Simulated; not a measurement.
**CH₇ClOSi₂: a spread of methods and bases**

Aim: run CH₇ClOSi₂ under a spread of inputs, and see what each costs and gives.

Program: an electronic-structure code, Gaussian basis. Level of theory: the settings change from run to run. These are calculated values, not measurements.

### Step 1. The molecule

An earlier PBE0-D4 in a triple-zeta def2 set relaxation fixed the geometry.

SMILES `C[SiH2]O[SiH2]Cl`, 12 atoms, charge 0, spin multiplicity 1.

Atoms are counted from 1 here; the program's logs count them from 0.

Bond lengths: C1–Si2 1.856 Å, C1–H6 1.092 Å, C1–H7 1.094 Å, C1–H8 1.092 Å, Si2–O3 1.650 Å, Si2–H9 1.488 Å, Si2–H10 1.484 Å, O3–Si4 1.616 Å, Si4–Cl5 2.058 Å, Si4–H11 1.476 Å, Si4–H12 1.479 Å. Angles: Si2–C1–H6 110.8°, Si2–C1–H7 110.2°, Si2–C1–H8 110.9°, H6–C1–H7 108.3°, H6–C1–H8 108.3°, H7–C1–H8 108.2°, C1–Si2–O3 110.5°, C1–Si2–H9 110.7°, C1–Si2–H10 111.3°, O3–Si2–H9 108.7°, O3–Si2–H10 106.5°, H9–Si2–H10 109.1°, Si2–O3–Si4 144.9°, O3–Si4–Cl5 110.3°, O3–Si4–H11 109.0°, O3–Si4–H12 110.9°, Cl5–Si4–H11 107.6°, Cl5–Si4–H12 106.7° and more.

Coordinates:

```xyz
12
CH7ClOSi2
C    -0.3426    1.8645    0.2945
Si    0.5442    0.3901    0.9906
O     0.7710   -0.7530   -0.1778
Si    0.0673   -1.9332   -1.0280
Cl   -1.7815   -1.3255   -1.6966
H    -1.3305    1.5834   -0.0772
H    -0.4710    2.6280    1.0667
H     0.2218    2.3059   -0.5302
H    -0.2355   -0.2142    2.1050
H     1.8936    0.7588    1.4874
H     0.8958   -2.2306   -2.2133
H    -0.1559   -3.1296   -0.1872
```

### Step 2. SVWN5/def2-mTZVPP

Options: atoms shaken by 0.15 Å, relativity set to none.

The input, in.yaml:

```yaml
crystal:
  periodic: [false, false, false]
  atoms:
    - {symbol: C, position_ang: [-0.291176, 2.084931, 0.479792]}
    - {symbol: Si, position_ang: [0.737659, 0.215754, 0.885005]}
    - {symbol: O, position_ang: [0.461626, -0.750212, -0.298101]}
    - {symbol: Si, position_ang: [0.016512, -1.693875, -1.110668]}
    - {symbol: Cl, position_ang: [-1.495556, -1.485482, -1.587335]}
    - {symbol: H, position_ang: [-1.412372, 1.505559, -0.064248]}
    - {symbol: H, position_ang: [-0.511261, 2.619298, 1.051672]}
    - {symbol: H, position_ang: [0.018315, 2.364340, -0.305650]}
    - {symbol: H, position_ang: [-0.070949, -0.224052, 2.112206]}
    - {symbol: H, position_ang: [1.783868, 0.733769, 1.513533]}
    - {symbol: H, position_ang: [0.934879, -2.244985, -1.925462]}
    - {symbol: H, position_ang: [-0.080791, -3.077891, -0.265293]}
basis:
  gaussian: {orbitals: def2-mTZVPP}
hamiltonian: {xc: {name: SVWN5}, pseudopotentials: {relativity: none}}
output: {forces: true}
```

The run is started by

```sh
dft run in.yaml --threads 4 --pin off --events-out ev --progress --plain --max-ram 10444MiB
```

Standard output:

```text
Functional definition: SVWN5
  name "SVWN5"
  cite "Dirac, Proc. Camb. Phil. Soc. 26, 376 (1930) doi:10.1017/S0305004100016108"
  cite "Slater, Phys. Rev. 81, 385 (1951) doi:10.1103/PhysRev.81.385"
  cite "Vosko, Wilk & Nusair, Can. J. Phys. 58, 1200 (1980) doi:10.1139/p80-159"
  exchange = slater_x
  correlation = vwn5_c
1491 factors; their error is unknown
mean field evaluation 1: about -31317.4258 eV, gradient 1.0e2 eV
mean field evaluation 2: about -31266.9313 eV, gradient 1.7e2 eV
mean field evaluation 4: about -31337.9500 eV, gradient 2.3e1 eV
mean field evaluation 8: about -31339.1046 eV, gradient 2.5e-1 eV
mean field evaluation 16: about -31339.0821 eV, gradient 1.6e-4 eV
mean field -31339.08208745 eV, -1151.6900243210 hartree, gradient 3.5e-5 eV, S^2 0.000000; 0 other end points of the search recorded, 0 dependent functions left out
the calculation of the forces begins
reference -31339.08213149 eV, -1151.6900259396 hartree; 33, 33 occupied and 126, 126 virtual orbitals, 1491 factors
Total energy: -31339.08213149 eV, -1151.6900259396 hartree
Atom 0 at    -0.291176     2.084931     0.479792 Å, force    -0.655030   -23.475479    -7.611309 eV/Å
Atom 1 at     0.737659     0.215754     0.885005 Å, force    -6.016896     4.286825     2.707154 eV/Å
Atom 2 at     0.461626    -0.750212    -0.298101 Å, force     9.504471    16.559298    12.840629 eV/Å
Atom 3 at     0.016512    -1.693875    -1.110668 Å, force    11.642497   -22.568850    -4.079153 eV/Å
Atom 4 at    -1.495556    -1.485482    -1.587335 Å, force   -23.456476     3.541389    -8.343840 eV/Å
Atom 5 at    -1.412372     1.505559    -0.064248 Å, force     2.797284     1.655209     1.931015 eV/Å
Atom 6 at    -0.511261     2.619298     1.051672 Å, force    -5.896726    14.573794    16.249615 eV/Å
Atom 7 at     0.018315     2.364340    -0.305650 Å, force     4.931732     4.648088   -10.888899 eV/Å
Atom 8 at    -0.070949    -0.224052     2.112206 Å, force     0.276958    -0.344135    -0.644914 eV/Å
Atom 9 at     1.783868     0.733769     1.513533 Å, force     4.320052     0.755125     0.950748 eV/Å
Atom 10 at     0.934879    -2.244985    -1.925462 Å, force     2.423706    -0.575020    -2.901222 eV/Å
Atom 11 at    -0.080791    -3.077891    -0.265293 Å, force     0.128426     0.943756    -0.209824 eV/Å
Dipole moment:     0.130742     0.282240    -0.135316 e Å
```

Run time: 1.9 s. Hardware: 4 threads of Arm Neoverse N1, shared host.

Largest force 25.720 eV/Å, dipole 1.63 D.

### Step 3. revPBE/pcseg-2

This run has multiplicity 3, restricted open-shell orbitals, high accuracy.

The input, in.yaml:

```yaml
crystal:
  periodic: [false, false, false]
  atoms:
    - {symbol: C, position_ang: [-0.342591, 1.864472, 0.294540]}
    - {symbol: Si, position_ang: [0.544177, 0.390082, 0.990552]}
    - {symbol: O, position_ang: [0.771045, -0.752965, -0.177771]}
    - {symbol: Si, position_ang: [0.067303, -1.933152, -1.027952]}
    - {symbol: Cl, position_ang: [-1.781457, -1.325514, -1.696616]}
    - {symbol: H, position_ang: [-1.330478, 1.583407, -0.077223]}
    - {symbol: H, position_ang: [-0.470987, 2.628040, 1.066743]}
    - {symbol: H, position_ang: [0.221783, 2.305875, -0.530163]}
    - {symbol: H, position_ang: [-0.235528, -0.214161, 2.104994]}
    - {symbol: H, position_ang: [1.893592, 0.758793, 1.487412]}
    - {symbol: H, position_ang: [0.895808, -2.230617, -2.213340]}
    - {symbol: H, position_ang: [-0.155866, -3.129562, -0.187177]}
basis:
  gaussian: {orbitals: pcseg-2}
magnetization: {spin_polarized: false, initial_magnetization: 2}
hamiltonian: {xc: {name: revPBE}}
accuracy: high
output: {forces: true}
```

Launched as before.

Standard output:

```text
Functional definition: revPBE
  name "revPBE"
  cite "Zhang & Yang, Phys. Rev. Lett. 80, 890 (1998) doi:10.1103/PhysRevLett.80.890"
  cite "Perdew, Burke & Ernzerhof, Phys. Rev. Lett. 77, 3865 (1996) doi:10.1103/PhysRevLett.77.3865"
  parameter kappa = 1.245
  parameter beta = 0.06672455060314922
  exchange = pbe_x(kappa = kappa, mu = beta*pi^2/3)
  correlation = pbe_c(beta = beta)
4749 factors; integrals over basis functions are off by at most 2.3e-8 eV
mean field evaluation 1: about -31448.6458 eV, gradient 9.1e1 eV
mean field evaluation 2: about -31448.6229 eV, gradient 9.1e1 eV
mean field evaluation 4: about -31461.4235 eV, gradient 4.7e1 eV
mean field evaluation 8: about -31469.2021 eV, gradient 1.0e1 eV
mean field evaluation 16: about -31469.6219 eV, gradient 2.9e0 eV
mean field evaluation 32: about -31288.2013 eV, gradient 1.7e2 eV
mean field evaluation 64: about -31469.5726 eV, gradient 7.8e-1 eV
mean field evaluation 96: about -31467.8782 eV, gradient 3.0e0 eV
mean field evaluation 128: about -31444.6971 eV, gradient 7.7e1 eV
mean field evaluation 160: about -31468.6382 eV, gradient 2.8e0 eV
mean field -31469.65514458 eV, -1156.4884956648 hartree, gradient 8.5e-8 eV, S^2 2.000000; 12 other end points of the search recorded, 0 dependent functions left out
the calculation of the forces begins
reference -31469.65515105 eV, -1156.4884959028 hartree; 34, 32 occupied and 226, 228 virtual orbitals, 4749 factors
Total energy: -31469.65515105 eV, -1156.4884959028 hartree
Atom 0 at    -0.342591     1.864472     0.294540 Å, force    -0.712584     0.558163    -0.177206 eV/Å
Atom 1 at     0.544177     0.390082     0.990552 Å, force     1.078227     1.072434     1.056752 eV/Å
Atom 2 at     0.771045    -0.752965    -0.177771 Å, force     1.112250     0.039408     0.139136 eV/Å
Atom 3 at     0.067303    -1.933152    -1.027952 Å, force    -0.826352    -1.029129    -1.034144 eV/Å
Atom 4 at    -1.781457    -1.325514    -1.696616 Å, force    -0.671765     0.070619    -0.293192 eV/Å
Atom 5 at    -1.330478     1.583407    -0.077223 Å, force    -0.225517    -0.015163    -0.129058 eV/Å
Atom 6 at    -0.470987     2.628040     1.066743 Å, force    -0.019563     0.086263     0.178950 eV/Å
Atom 7 at     0.221783     2.305875    -0.530163 Å, force     0.227108    -0.049760    -0.179426 eV/Å
Atom 8 at    -0.235528    -0.214161     2.104994 Å, force    -0.414281    -0.239971     0.288862 eV/Å
Atom 9 at     1.893592     0.758793     1.487412 Å, force     0.096641    -0.048053     0.106536 eV/Å
Atom 10 at     0.895808    -2.230617    -2.213340 Å, force     0.341074    -0.017507    -0.314413 eV/Å
Atom 11 at    -0.155866    -3.129562    -0.187177 Å, force     0.014764    -0.427304     0.357205 eV/Å
Dipole moment:    -0.126608     0.237522     0.043683 e Å
```

Run time: 93 s. Hardware: 4 threads of Arm Neoverse N1, shared host; peak memory 2 GiB.

Largest force 1.852 eV/Å, dipole 1.31 D.

### Step 4. r2SCAN0/6-31G*

This run has multiplicity 3, restricted open-shell orbitals, D3(BJ) with three-body dispersion, the search for lower states set to off.

in.yaml: that of step 3 with these lines changed.

```diff
@@ -16,6 +16,6 @@
 basis:
-  gaussian: {orbitals: pcseg-2}
+  gaussian: {orbitals: "6-31G*"}
 magnetization: {spin_polarized: false, initial_magnetization: 2}
-hamiltonian: {xc: {name: revPBE}}
-accuracy: high
+hamiltonian: {xc: {name: r2SCAN0}, dispersion: d3bjatm}
+scf: {lower_state_search: off}
 output: {forces: true}
```

Same command.

Standard output:

```text
Functional definition: r2SCAN0
  name "r2SCAN0"
  cite "Bursch, Neugebauer, Ehlert & Grimme, J. Chem. Phys. 156, 134105 (2022) doi:10.1063/5.0086040"
  cite "Furness, Kaplan, Ning, Perdew & Sun, J. Phys. Chem. Lett. 11, 8208 (2020) doi:10.1021/acs.jpclett.0c02405"
  cite "Furness, Kaplan, Ning, Perdew & Sun, J. Phys. Chem. Lett. 11, 9248 (2020) doi:10.1021/acs.jpclett.0c03077"
  parent r2scan
  parameter a = 0.25
  parameter k0 = 0.174
  parameter k1 = 0.065
  parameter a1 = 4.9479
  exchange = (1 - a)*r2scan_x(k0 = k0, k1 = k1, a1 = a1) + a*exact_x
  correlation = r2scan_c
these checks for a lower state are left out or cut short: stability, starts, cluster_reference, orbital_swaps, neighbouring_geometries, increment
986 factors; integrals over basis functions are off by at most 1.0e-3 eV
mean field evaluation 1: about -31456.6731 eV, gradient 6.1e1 eV
mean field evaluation 2: about -31456.9549 eV, gradient 6.1e1 eV
mean field evaluation 4: about -31462.3822 eV, gradient 3.0e1 eV
mean field evaluation 8: about -31466.0432 eV, gradient 4.7e0 eV
mean field evaluation 16: about -31466.1371 eV, gradient 3.1e-1 eV
mean field evaluation 32: about -31466.1494 eV, gradient 2.6e-6 eV
mean field -31466.14943011 eV, -1156.3596630345 hartree, gradient 2.6e-6 eV, S^2 2.000000; 0 other end points of the search recorded, 0 dependent functions left out
the calculation of the forces begins
reference -31466.14944108 eV, -1156.3596634374 hartree; 34, 32 occupied and 67, 69 virtual orbitals, 986 factors
Total energy: -31466.25395543 eV, -1156.3635042690 hartree
Atom 0 at    -0.342591     1.864472     0.294540 Å, force    -0.295385     0.282002    -0.019464 eV/Å
Atom 1 at     0.544177     0.390082     0.990552 Å, force     0.553858     1.156242     0.914410 eV/Å
Atom 2 at     0.771045    -0.752965    -0.177771 Å, force     0.298551     0.525216     0.282184 eV/Å
Atom 3 at     0.067303    -1.933152    -1.027952 Å, force    -0.093095    -1.958271    -1.419108 eV/Å
Atom 4 at    -1.781457    -1.325514    -1.696616 Å, force    -0.599711     0.757747     0.151883 eV/Å
Atom 5 at    -1.330478     1.583407    -0.077223 Å, force     0.013711     0.032105    -0.019232 eV/Å
Atom 6 at    -0.470987     2.628040     1.066743 Å, force    -0.030337    -0.003485    -0.053850 eV/Å
Atom 7 at     0.221783     2.305875    -0.530163 Å, force     0.007206    -0.064692     0.049179 eV/Å
Atom 8 at    -0.235528    -0.214161     2.104994 Å, force    -0.117682    -0.100727    -0.045284 eV/Å
Atom 9 at     1.893592     0.758793     1.487412 Å, force    -0.155304    -0.050609     0.008682 eV/Å
Atom 10 at     0.895808    -2.230617    -2.213340 Å, force     0.341978    -0.131217    -0.177495 eV/Å
Atom 11 at    -0.155866    -3.129562    -0.187177 Å, force     0.076210    -0.444311     0.328096 eV/Å
Dipole moment:    -0.035278     0.357812     0.247994 e Å
Checks for a lower state left out: stability, starts, cluster_reference, orbital_swaps, neighbouring_geometries, increment
```

It took 12 s on 4 threads of Arm Neoverse N1, shared host; peak memory 0.28 GiB.

Largest force 2.420 eV/Å, dipole 2.10 D.

### Step 5. r2SCAN50/STO-3G

This run has multiplicity 3, finite nuclei, the search for lower states set to full.

in.yaml: that of step 4 with these lines changed.

```diff
@@ -16,6 +16,6 @@
 basis:
-  gaussian: {orbitals: "6-31G*"}
-magnetization: {spin_polarized: false, initial_magnetization: 2}
-hamiltonian: {xc: {name: r2SCAN0}, dispersion: d3bjatm}
-scf: {lower_state_search: off}
+  gaussian: {orbitals: STO-3G, nuclear_model: gaussian}
+magnetization: {spin_polarized: true, initial_magnetization: 2}
+hamiltonian: {xc: {name: r2SCAN50}}
+scf: {lower_state_search: full}
 output: {forces: true}
```

The command is unchanged.

Standard output:

```text
Functional definition: r2SCAN50
  name "r2SCAN50"
  cite "Bursch, Neugebauer, Ehlert & Grimme, J. Chem. Phys. 156, 134105 (2022) doi:10.1063/5.0086040"
  cite "Furness, Kaplan, Ning, Perdew & Sun, J. Phys. Chem. Lett. 11, 8208 (2020) doi:10.1021/acs.jpclett.0c02405"
  cite "Furness, Kaplan, Ning, Perdew & Sun, J. Phys. Chem. Lett. 11, 9248 (2020) doi:10.1021/acs.jpclett.0c03077"
  parent r2scan
  parameter a = 0.5
  parameter k0 = 0.174
  parameter k1 = 0.065
  parameter a1 = 4.9479
  exchange = (1 - a)*r2scan_x(k0 = k0, k1 = k1, a1 = a1) + a*exact_x
  correlation = r2scan_c
527 factors; integrals over basis functions are off by at most 3.2e-5 eV
mean field evaluation 1: about -31105.5735 eV, gradient 1.4e1 eV
mean field evaluation 2: about -31105.6175 eV, gradient 1.4e1 eV
mean field evaluation 4: about -31108.5268 eV, gradient 2.2e0 eV
mean field evaluation 8: about -31108.8925 eV, gradient 2.1e-1 eV
mean field evaluation 16: about -31108.8862 eV, gradient 2.0e-2 eV
mean field evaluation 32: about -31108.8864 eV, gradient 4.0e-6 eV
mean field evaluation 64: about -31108.8864 eV, gradient 1.6e-3 eV
mean field evaluation 96: about -31108.3142 eV, gradient 3.3e0 eV
mean field evaluation 128: about -31108.8864 eV, gradient 2.9e-3 eV
mean field -31108.88635512 eV, -1143.2304871900 hartree, gradient 4.0e-6 eV, S^2 2.003277; 6 other end points of the search recorded, 0 dependent functions left out
the calculation of the forces begins
reference -31108.88635969 eV, -1143.2304873581 hartree; 34, 32 occupied and 10, 12 virtual orbitals, 527 factors
Total energy: -31108.88635969 eV, -1143.2304873581 hartree
Atom 0 at    -0.342591     1.864472     0.294540 Å, force    -0.121342     0.315021     0.173093 eV/Å
Atom 1 at     0.544177     0.390082     0.990552 Å, force     0.296976     4.942031     6.316197 eV/Å
Atom 2 at     0.771045    -0.752965    -0.177771 Å, force     5.642313     1.948482     1.037007 eV/Å
Atom 3 at     0.067303    -1.933152    -1.027952 Å, force    -2.564312    -7.066543    -5.053229 eV/Å
Atom 4 at    -1.781457    -1.325514    -1.696616 Å, force    -2.372820    -0.038454    -1.211831 eV/Å
Atom 5 at    -1.330478     1.583407    -0.077223 Å, force     0.298090     0.124668     0.100726 eV/Å
Atom 6 at    -0.470987     2.628040     1.066743 Å, force    -0.045101    -0.106987    -0.346310 eV/Å
Atom 7 at     0.221783     2.305875    -0.530163 Å, force    -0.217514    -0.097363     0.278970 eV/Å
Atom 8 at    -0.235528    -0.214161     2.104994 Å, force     0.671322     0.629320    -0.918118 eV/Å
Atom 9 at     1.893592     0.758793     1.487412 Å, force    -1.280261     0.095252     0.020291 eV/Å
Atom 10 at     0.895808    -2.230617    -2.213340 Å, force    -0.601295    -0.747721     0.325597 eV/Å
Atom 11 at    -0.155866    -3.129562    -0.187177 Å, force     0.293944     0.002294    -0.722393 eV/Å
Dipole moment:     0.613975     0.019402     0.381763 e Å
```

It took 15 s on 4 threads of Arm Neoverse N1, shared host.

Largest force 9.058 eV/Å, dipole 3.47 D, ⟨S²⟩ 2.003.

### Step 6. HSE06/aug-cc-pVDZ

Options: D4 dispersion, high accuracy, the search for lower states set to off.

in.yaml: that of step 5 with these lines changed.

```diff
@@ -16,6 +16,6 @@
 basis:
-  gaussian: {orbitals: STO-3G, nuclear_model: gaussian}
-magnetization: {spin_polarized: true, initial_magnetization: 2}
-hamiltonian: {xc: {name: r2SCAN50}}
-scf: {lower_state_search: full}
+  gaussian: {orbitals: aug-cc-pVDZ}
+hamiltonian: {xc: {name: HSE06}, dispersion: d4}
+accuracy: high
+scf: {lower_state_search: off}
 output: {forces: true}
```

The command is unchanged.

Standard output:

```text
Functional definition: HSE06
  name "HSE06"
  cite "Heyd, Scuseria & Ernzerhof, J. Chem. Phys. 118, 8207 (2003) doi:10.1063/1.1564060"
  cite "Krukau, Vydrov, Izmaylov & Scuseria, J. Chem. Phys. 125, 224106 (2006) doi:10.1063/1.2404663"
  cite "Heyd & Scuseria, J. Chem. Phys. 120, 7274 (2004) doi:10.1063/1.1668634"
  cite "Ernzerhof & Perdew, J. Chem. Phys. 109, 3313 (1998) doi:10.1063/1.476928"
  cite "Perdew, Burke & Ernzerhof, Phys. Rev. Lett. 77, 3865 (1996) doi:10.1103/PhysRevLett.77.3865"
  parent pbe
  parameter a = 0.25
  parameter omega = 0.11/bohr
  # The whole range is PBE's own exchange, as in plane waves. The composition of these papers is wPBEh.
  exchange = pbe_x - a*pbe_x_sr(omega) + a*exact_x_sr(omega)
  correlation = pbe_c
these checks for a lower state are left out or cut short: stability, starts, cluster_reference, orbital_swaps, neighbouring_geometries, increment
3848 factors; integrals over basis functions are off by at most 3.8e-9 eV
197 factors; integrals over basis functions are off by at most 1.4e-9 eV
mean field evaluation 1: about -31454.3740 eV, gradient 7.1e1 eV
mean field evaluation 2: about -31437.3017 eV, gradient 1.1e2 eV
mean field evaluation 4: about -31464.6885 eV, gradient 6.5e0 eV
mean field evaluation 8: about -31464.9050 eV, gradient 3.8e-1 eV
mean field evaluation 16: about -31464.9055 eV, gradient 4.6e-5 eV
mean field -31464.90545885 eV, -1156.3139479337 hartree, gradient 5.9e-8 eV, S^2 0.000000; 0 other end points of the search recorded, 0 dependent functions left out
the calculation of the forces begins
reference -31464.90547137 eV, -1156.3139483938 hartree; 33, 33 occupied and 157, 157 virtual orbitals, 3848 factors
Total energy: -31465.14862848 eV, -1156.3228842529 hartree
Atom 0 at    -0.342591     1.864472     0.294540 Å, force    -0.025136     0.048089    -0.015386 eV/Å
Atom 1 at     0.544177     0.390082     0.990552 Å, force    -0.207903     0.736959     0.826358 eV/Å
Atom 2 at     0.771045    -0.752965    -0.177771 Å, force     0.930249     0.168940    -0.197001 eV/Å
Atom 3 at     0.067303    -1.933152    -1.027952 Å, force    -0.178670    -1.053014    -0.475768 eV/Å
Atom 4 at    -1.781457    -1.325514    -1.696616 Å, force    -0.569972     0.181683    -0.213575 eV/Å
Atom 5 at    -1.330478     1.583407    -0.077223 Å, force    -0.190800    -0.060172    -0.072779 eV/Å
Atom 6 at    -0.470987     2.628040     1.066743 Å, force    -0.023088     0.145805     0.146204 eV/Å
Atom 7 at     0.221783     2.305875    -0.530163 Å, force     0.111574     0.083966    -0.163150 eV/Å
Atom 8 at    -0.235528    -0.214161     2.104994 Å, force    -0.106108    -0.091435     0.161836 eV/Å
Atom 9 at     1.893592     0.758793     1.487412 Å, force     0.197500     0.035709     0.054565 eV/Å
Atom 10 at     0.895808    -2.230617    -2.213340 Å, force     0.114436    -0.021665    -0.177532 eV/Å
Atom 11 at    -0.155866    -3.129562    -0.187177 Å, force    -0.052083    -0.174864     0.126228 eV/Å
Dipole moment:     0.127119     0.111011     0.105763 e Å
Checks for a lower state left out: stability, starts, cluster_reference, orbital_swaps, neighbouring_geometries, increment
```

Run time: 22 s. Hardware: 4 threads of Arm Neoverse N1, shared host; peak memory 1.2 GiB.

Largest force 1.169 eV/Å, dipole 0.96 D.

### Step 7. r2SCAN0/cc-pVDZ

Set apart from the defaults: atoms shaken by 0.03 Å, the search for lower states set to full.

The input, in.yaml:

```yaml
crystal:
  periodic: [false, false, false]
  atoms:
    - {symbol: C, position_ang: [-0.332648, 1.875303, 0.248827]}
    - {symbol: Si, position_ang: [0.579795, 0.400657, 1.036635]}
    - {symbol: O, position_ang: [0.743246, -0.734946, -0.108167]}
    - {symbol: Si, position_ang: [0.074500, -1.937449, -1.062177]}
    - {symbol: Cl, position_ang: [-1.807118, -1.349466, -1.675249]}
    - {symbol: H, position_ang: [-1.319435, 1.574252, -0.055623]}
    - {symbol: H, position_ang: [-0.513710, 2.587049, 1.056075]}
    - {symbol: H, position_ang: [0.209579, 2.306094, -0.551603]}
    - {symbol: H, position_ang: [-0.222126, -0.222347, 2.106655]}
    - {symbol: H, position_ang: [1.919951, 0.800474, 1.472943]}
    - {symbol: H, position_ang: [0.900358, -2.237936, -2.167162]}
    - {symbol: H, position_ang: [-0.153119, -3.112520, -0.170387]}
basis:
  gaussian: {orbitals: cc-pVDZ}
hamiltonian: {xc: {name: r2SCAN0}}
scf: {lower_state_search: full}
```

Same command.

Standard output:

```text
Functional definition: r2SCAN0
  name "r2SCAN0"
  cite "Bursch, Neugebauer, Ehlert & Grimme, J. Chem. Phys. 156, 134105 (2022) doi:10.1063/5.0086040"
  cite "Furness, Kaplan, Ning, Perdew & Sun, J. Phys. Chem. Lett. 11, 8208 (2020) doi:10.1021/acs.jpclett.0c02405"
  cite "Furness, Kaplan, Ning, Perdew & Sun, J. Phys. Chem. Lett. 11, 9248 (2020) doi:10.1021/acs.jpclett.0c03077"
  parent r2scan
  parameter a = 0.25
  parameter k0 = 0.174
  parameter k1 = 0.065
  parameter a1 = 4.9479
  exchange = (1 - a)*r2scan_x(k0 = k0, k1 = k1, a1 = a1) + a*exact_x
  correlation = r2scan_c
1119 factors; integrals over basis functions are off by at most 1.1e-3 eV
mean field evaluation 1: about -31468.4414 eV, gradient 5.6e1 eV
mean field evaluation 2: about -31468.6469 eV, gradient 5.6e1 eV
mean field evaluation 4: about -31474.6465 eV, gradient 1.1e1 eV
mean field evaluation 8: about -31474.9215 eV, gradient 4.0e-1 eV
mean field evaluation 16: about -31474.9220 eV, gradient 4.2e-5 eV
mean field -31474.92195134 eV, -1156.6820472433 hartree, gradient 4.1e-5 eV, S^2 0.000000; 0 other end points of the search recorded, 0 dependent functions left out
reference -31474.92196072 eV, -1156.6820475882 hartree; 33, 33 occupied and 84, 84 virtual orbitals, 1119 factors
Total energy: -31474.92196072 eV, -1156.6820475882 hartree
```

Run time: 5.5 s. Hardware: 4 threads of Arm Neoverse N1, shared host; peak memory 0.29 GiB.

[end of part 1 of 2]
